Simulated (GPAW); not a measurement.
# Cu3O2 (I4/mmm) in GPAW: reference runs

Aim: a first look at Cu3O2 with PBE, on the cell as given and on a disturbed one.

All numbers are computed with GPAW 26.7.0; they aren't measurements. Logs are shortened: lines on timing, memory, paths and dates and some standing lists are left out, and cuts for length are marked. The log counts tension as positive stress, the text compression.

## (1) The structure

Symmetry: I4/mmm, No. 139, tetragonal system. Conventional cell: a = 4.046 Å, b = 4.046 Å, c = 7.347 Å, α = 90.00°, β = 90.00°, γ = 90.00°. Cu (site symmetry 4/mmm) has 4 O at 2.02 Å as nearest neighbours. Cu (site symmetry -4m2) has 2 O at 1.84 Å as nearest neighbours. Around O (site symmetry mmm) lie 4 Cu at 1.84 to 2.02 Å.

The cell comes from a database or a generator and needn't be the stable form of this composition.

## (2) Single point, PBE

run.py reads:

```python
from ase import Atoms
from ase.dft.bandgap import bandgap
from ase.io import write
from ase.units import GPa
from gpaw import GPAW, PW

atoms = Atoms(['Cu', 'Cu', 'Cu', 'O', 'O'],
              cell=[[-2.022982, 2.022982, 3.673617],
                    [2.022982, -2.022982, 3.673617],
                    [2.022982, 2.022982, -3.673617]],
              scaled_positions=[[0.0, 0.0, 0.0],
                                [0.75, 0.25, 0.5],
                                [0.25, 0.75, 0.5],
                                [0.5, 0.0, 0.5],
                                [0.0, 0.5, 0.5]],
              pbc=True)

calc = GPAW(mode=PW(800),
            xc='PBE',
            kpts={'size': (9, 9, 9), 'gamma': True},
            occupations={'name': 'fermi-dirac', 'width': 0.05},
            nbands=42,
            convergence={'density': 1e-05, 'energy': 1e-05},
            maxiter=150,
            txt='gpaw.txt')
atoms.calc = calc
energy = atoms.get_potential_energy()
forces = atoms.get_forces()
stress = atoms.get_stress()
calc.write('gs.gpw')
write('result.traj', atoms)
print(f'Energy: {energy:.6f} eV')
print('Forces (eV/A):')
print(forces.round(4))
print('Stress (GPa):', (stress / GPa).round(3))
print('Fermi level:', round(calc.get_fermi_level(), 4), 'eV')
print(f'Gap: {bandgap(calc)[0]:.4f} eV, direct: {bandgap(calc, direct=True)[0]:.4f} eV')
```

Potentials or basis: GPAW PAW data sets (gpaw-data 1.2.1), pw.

On the command line:

```bash
$ OMP_NUM_THREADS=1 python run.py
```

gpaw.txt:

```text
__  _  _
 | _ |_)|_||  |
 |__||  | ||/\| - 26.7.0

Input parameters:
  mode=PW(ecut=800.0),
  convergence={'density': 1e-05, 'energy': 1e-05},
  kpts=MonkhorstPack(size=(9, 9, 9), gamma=True),
  maxiter=150,
  nbands=42,
  occupations=Occupations(name='fermi-dirac', width=0.05),
  xc=XC(name='PBE')

Diagonalizing LCAO Hamiltonian
Converting LCAO to pw mode

         Cu
            Cu
         O
       Cu   O

Atoms  # Å, Bohr magnetons
|   | symbol |        x |        y |        z |    initial magnetic moments |
|---|--------|----------|----------|----------|-----------------------------|
| 0 |     Cu | 0.000000 | 0.000000 | 0.000000 | ( 0.0000,  0.0000,  0.0000) |
| 1 |     Cu | 0.000000 | 2.022982 | 1.836809 | ( 0.0000,  0.0000,  0.0000) |
| 2 |     Cu | 2.022982 | 0.000000 | 1.836809 | ( 0.0000,  0.0000,  0.0000) |
| 3 |      O | 0.000000 | 2.022982 | 0.000000 | ( 0.0000,  0.0000,  0.0000) |
| 4 |      O | 2.022982 | 0.000000 | 0.000000 | ( 0.0000,  0.0000,  0.0000) |

Unit cell  # Å
| periodic |         x |         y |         z |  lengths |     angles |
|----------|-----------|-----------|-----------|----------|------------|
|      yes | -2.022982 |  2.022982 |  3.673617 | 4.656219 | 128.497000 |
|      yes |  2.022982 | -2.022982 |  3.673617 | 4.656219 | 128.497000 |
|      yes |  2.022982 |  2.022982 | -3.673617 | 4.656219 |  75.821280 |

Number of symmetries: 16
Symmetry operations  # r_c * U_cc + t_c -> r_c
|    | kind |            matrix            |
|----|------|------------------------------|
|  0 |  σ   |  1, 1, 1,  0, 0,-1,  0,-1, 0 |
|  1 |  C4  |  1, 1, 1,  0, 0,-1, -1, 0, 0 |
|  2 |  E   |  1, 0, 0,  0, 1, 0,  0, 0, 1 |
|  3 |  σ   |  1, 0, 0,  0, 1, 0, -1,-1,-1 |
|  4 |  σ   |  0, 1, 0,  1, 0, 0,  0, 0, 1 |
|  5 |  C2  |  0, 1, 0,  1, 0, 0, -1,-1,-1 |
|  6 |  C2  |  0, 0, 1, -1,-1,-1,  1, 0, 0 |
|  7 |  S4  |  0, 0, 1, -1,-1,-1,  0, 1, 0 |
|  8 |  C4  |  0, 0,-1,  1, 1, 1,  0,-1, 0 |
|  9 |  σ   |  0, 0,-1,  1, 1, 1, -1, 0, 0 |
| 10 |  σ   |  0,-1, 0, -1, 0, 0,  1, 1, 1 |
| 11 |  C2  |  0,-1, 0, -1, 0, 0,  0, 0,-1 |
| 12 |  C2  | -1, 0, 0,  0,-1, 0,  1, 1, 1 |
| 13 |  i   | -1, 0, 0,  0,-1, 0,  0, 0,-1 |
| 14 |  S4  | -1,-1,-1,  0, 0, 1,  1, 0, 0 |
| 15 |  C2  | -1,-1,-1,  0, 0, 1,  0, 1, 0 |

BZ-sampling:
  Number of BZ points: 729
  Number of IBZ points: 75

  Monkhorst-Pack size: [9, 9, 9]
  Monkhorst-Pack shift: [0, 0, 0]

K-points  # in reciprocal-cell coordinates
|     |                                coordinates |     weight |
|-----|--------------------------------------------|------------|
|   0 | (  0.00000000,   0.00000000,   0.00000000) | 0.00137174 |
|   1 | (  0.11111111,  -0.11111111,   0.00000000) | 0.00548697 |
|   2 | (  0.11111111,  -0.11111111,   0.11111111) | 0.00548697 |
|   3 | (  0.11111111,   0.00000000,   0.00000000) | 0.01097394 |
|   4 | (  0.11111111,   0.11111111,  -0.11111111) | 0.00274348 |
|   5 | (  0.22222222,  -0.22222222,   0.00000000) | 0.00548697 |
|   6 | (  0.22222222,  -0.22222222,   0.11111111) | 0.01097394 |
|   7 | (  0.22222222,  -0.22222222,   0.22222222) | 0.00548697 |
|   8 | (  0.22222222,  -0.11111111,   0.00000000) | 0.02194787 |
|   9 | (  0.22222222,  -0.11111111,   0.11111111) | 0.01097394 |
| ... |                                            |            |
|  74 | (  0.44444444,   0.44444444,   0.44444444) | 0.01097394 |

Plane wave coefficients: 3106
Cutoff: 800.0 eV

Spin-components: 1 (collinear spins)
Bands:           42
Projectors:      28
Spin-degeneracy: 2
Datatype:        complex128

Parallelization:
  kpt:    1
  domain: 1
  band:   1

Density:
  Valence electrons: 45.0
  Components: 1
  Grid points: [32 32 32]
  Charge: 0.0  # |e|

Potential:
  Grid points: [32 32 32]

species:
  Cu:
    name:    Copper
    Z:       29.0
    valence: 11
    core:    18
    charge:  0.0  # [|e|]
    compensation charges:
      type: gauss
      rc: 0.33  # [Å]
      lmax: 2
    cutoffs:
      filter: 2.06  # [Å]
      core: 2.43  # [Å]
    projectors
    | kind |    occ | energy [eV] | rcut [Å] |
    |------|--------|-------------|----------|
    |   4s |  1.000 |      -4.609 |    1.164 |
    |   4p |  0.000 |      -0.698 |    1.164 |
    |   3d | 10.000 |      -5.039 |    1.058 |
    |    s |        |      22.603 |    1.164 |
    |    p |        |      26.513 |    1.164 |
    |    d |        |      22.172 |    1.058 |

    Using partial waves for Cu as LCAO basis

  O:
    name:    Oxygen
    Z:       8.0
    valence: 6
    core:    2
    charge:  0.0  # [|e|]
    compensation charges:
      type: gauss
      rc: 0.21  # [Å]
      lmax: 2
    cutoffs:
      filter: 1.17  # [Å]
      core: 0.83  # [Å]
    projectors
    | kind |    occ | energy [eV] | rcut [Å] |
    |------|--------|-------------|----------|
    |   2s |  2.000 |     -23.961 |    0.688 |
    |   2p |  4.000 |      -9.029 |    0.598 |
    |    s |        |       3.251 |    0.688 |
    |    p |        |      18.182 |    0.598 |
    |    d |        |       0.000 |    0.619 |

    Using partial waves for O as LCAO basis

Reference energy: -139146.060126  # eV

eigensolver:
  PPCG
  Converge bands: occupied
  niter=2

density mixing:
  MSR1-Mixer
  Pratt-step length: 0.05
  Maximum mixing coefficient: 0.75
  Old densities: 10
  SVD Regularization: 0.005
  Good broyden scale: 1.0
  Trust region scale: 1.0
  Backstep threshold: 4.0
  History deletion threshold: 6.0
  Fourier metric: weight=20.0, sigma=0.015

occupation numbers:
  Fermi-Dirac:
    width: 0.0500  # eV

poisson solver:
  ecut: 6400.0  # eV

xc functional:
  name: PBE with 2 nearest neighbor stencil

convergence criteria:
[... 6 lines left out ...]
|iter     | |      energy | eigst |  dens |
|---------|-|-------------|-------|-------|
|iter:   1| |  -29.990868 | +0.44 |       |
|iter:   2| |  -27.181846 | -1.56 | -0.91 |
|iter:   3| |  -23.237524 | -1.04 | -1.01 |
|iter:   4| |  -23.197635 | -2.07 | -1.51 |
|iter:   5| |  -22.971371 | -2.56 | -1.55 |
|iter:   6| |  -22.931404 | -3.29 | -1.82 |
|iter:   7| |  -22.928327 | -3.94 | -2.36 |
|iter:   8| |  -22.928150 | -5.16 | -2.93 |
|iter:   9| |  -22.928135c| -5.82 | -3.26 |
|iter:  10| |  -22.928133c| -7.08 | -4.07 |
|iter:  11| |  -22.928133c| -8.12c| -4.47 |
|iter:  12| |  -22.928133c| -8.12c| -5.23c|

Converged in 12 steps
Energy contributions relative to reference atoms: (reference = -139146.060126)

Energy contributions:
  Kinetic:         -10.873871
  Coulomb:           2.889629
  Zero:              0.712672
  External:          0.000000
  Xc:              -15.648382
  Entropy:          -0.016362
  Spinorbit:         0.000000
  ----------------------------
  Free energy:     -22.936314
  Extrapolated:    -22.928133

dipole moment: (-4.372747, -4.372747, -28.567654)  # |e|*Ang

Fermi level: 5.013
Eigenvalues  # (at kpt = [0.000, 0.000, 0.000])
| band index |      eig [eV] | occ [0-2] |
|------------|---------------|-----------|
|          0 |       -14.088 |     2.000 |
|        ... |               |           |
|         14 |         2.816 |     2.000 |
|         15 |         2.899 |     2.000 |
|         16 |         3.125 |     2.000 |
|         17 |         3.125 |     2.000 |
|         18 |         3.387 |     2.000 |
|         19 |         3.548 |     2.000 |
|         20 |         4.224 |     2.000 |
|         21 |         4.224 |     2.000 |
|         22 |         5.418 |     0.001 |
|         23 |         5.495 |     0.000 |
|         24 |        10.200 |     0.000 |
|         25 |        10.200 |     0.000 |
|         26 |        11.974 |     0.000 |
|         27 |        12.283 |     0.000 |
|         28 |        16.015 |     0.000 |
|         29 |        16.252 |     0.000 |
|        ... |               |           |
|         41 |        28.794 |     0.000 |

No gap
No difference between direct/indirect transitions

Forces  # eV/Ang
|        x |        y |        z |
|----------|----------|----------|
| -0.00000 |  0.00000 | -0.00000 |  # Cu   0
|  0.00000 | -0.00000 |  0.00000 |  # Cu   1
|  0.00000 | -0.00000 | -0.00000 |  # Cu   2
|  0.00000 |  0.00000 |  0.00000 |  # O    3
|  0.00000 |  0.00000 | -0.00000 |  # O    4

Stress tensor  # eV/Ang^3
|         x |         y |         z |
|-----------|-----------|-----------|
| -0.009896 |  0.000000 | -0.000000 |
|  0.000000 | -0.009896 | -0.000000 |
| -0.000000 | -0.000000 | -0.030923 |

# Writing to gs.gpw (mode='')
```

Run time: 2.6 min. Hardware: 1 thread of AMD EPYC 7B13 (Zen 3), shared host; peak memory 0.39 GiB.

What came out:

```yaml
Free_energy: -22.9363 eV
Pressure: 2.7 GPa
Band_gap_on_the_k_mesh: none (metal or under the smearing width)
```

Caveat: with this Cu data set, volumes or pressures lay over 1.5 % or 2 GPa off other programs in two to four cells of ten; an odd number of electrons without spin polarisation forces a metal; a magnetic or distorted state may lie lower; the run has no spin polarisation; semilocal functionals often make such compounds metallic where correlation or magnetic order opens a gap, which also shifts bond lengths. With open d or f shells a metallic result of PBE can be an artefact of self-interaction; +U or a hybrid may open a gap.

## (3) Single point, PBE (atoms moved at random, drawn with an rms of 0.05 Å)

Changes to run.py since step 2:

```diff
@@ -1,4 +1,3 @@
-from ase import Atoms
 from ase.dft.bandgap import bandgap
-from ase.io import write
+from ase.io import read, write
 from ase.units import GPa
@@ -6,12 +5,3 @@
 
-atoms = Atoms(['Cu', 'Cu', 'Cu', 'O', 'O'],
-              cell=[[-2.022982, 2.022982, 3.673617],
-                    [2.022982, -2.022982, 3.673617],
-                    [2.022982, 2.022982, -3.673617]],
-              scaled_positions=[[0.0, 0.0, 0.0],
-                                [0.75, 0.25, 0.5],
-                                [0.25, 0.75, 0.5],
-                                [0.5, 0.0, 0.5],
-                                [0.0, 0.5, 0.5]],
-              pbc=True)
+atoms = read('POSCAR')
```

POSCAR reads:

```
Cu3O2
1.0
   -2.0229820000      2.0229820000      3.6736170000
    2.0229820000     -2.0229820000      3.6736170000
    2.0229820000      2.0229820000     -3.6736170000
Cu O
3 2
Direct
    0.0086460000      0.0141220000      0.0238240000
    0.7304760000      0.2477990000      0.4882090000
    0.2634050000      0.7571750000      0.5091040000
    0.5049290000     -0.0037260000      0.5010080000
    0.0084640000      0.5030830000      0.5001970000
```

Potentials or basis: GPAW PAW data sets (gpaw-data 1.2.1), pw.

On the command line:

```bash
$ OMP_NUM_THREADS=1 python run.py
```

Wall time 15 min (1 thread of Intel Xeon at 2.80GHz (Skylake/Cascade Lake), shared host); peak memory 1.2 GiB.

It converged, with:

* Free energy: -22.8449 eV
* Pressure: 3.6 GPa
* Largest force: 1.448 eV/Å
* Band gap on the k mesh: none (metal or under the smearing width)

Forces on the atoms (eV/Å):
```
Cu  -0.666 -0.263  0.016
Cu   0.027  0.181  1.436
Cu   0.040 -0.044 -0.738
O    0.035  0.138  0.036
O    0.565 -0.012 -0.751
```

Stress tensor (GPa, compression positive):
```
 1.39 -0.09  0.13
-0.09  2.78  0.15
 0.13  0.15  6.50
```

Levels at points of the mesh, in eV from the Fermi level:
```
           k point  band 21  band 22  band 23  band 24  band 25  band 26
(0.00, 0.00, 0.00)    -0.82    -0.77     0.38     0.49     5.16     5.20
```

Caveat: with this Cu data set, volumes or pressures lay over 1.5 % or 2 GPa off other programs in two to four cells of ten; an odd number of electrons without spin polarisation forces a metal; a magnetic or distorted state may lie lower; the run has no spin polarisation; semilocal functionals often make such compounds metallic where correlation or magnetic order opens a gap, which also shifts bond lengths.
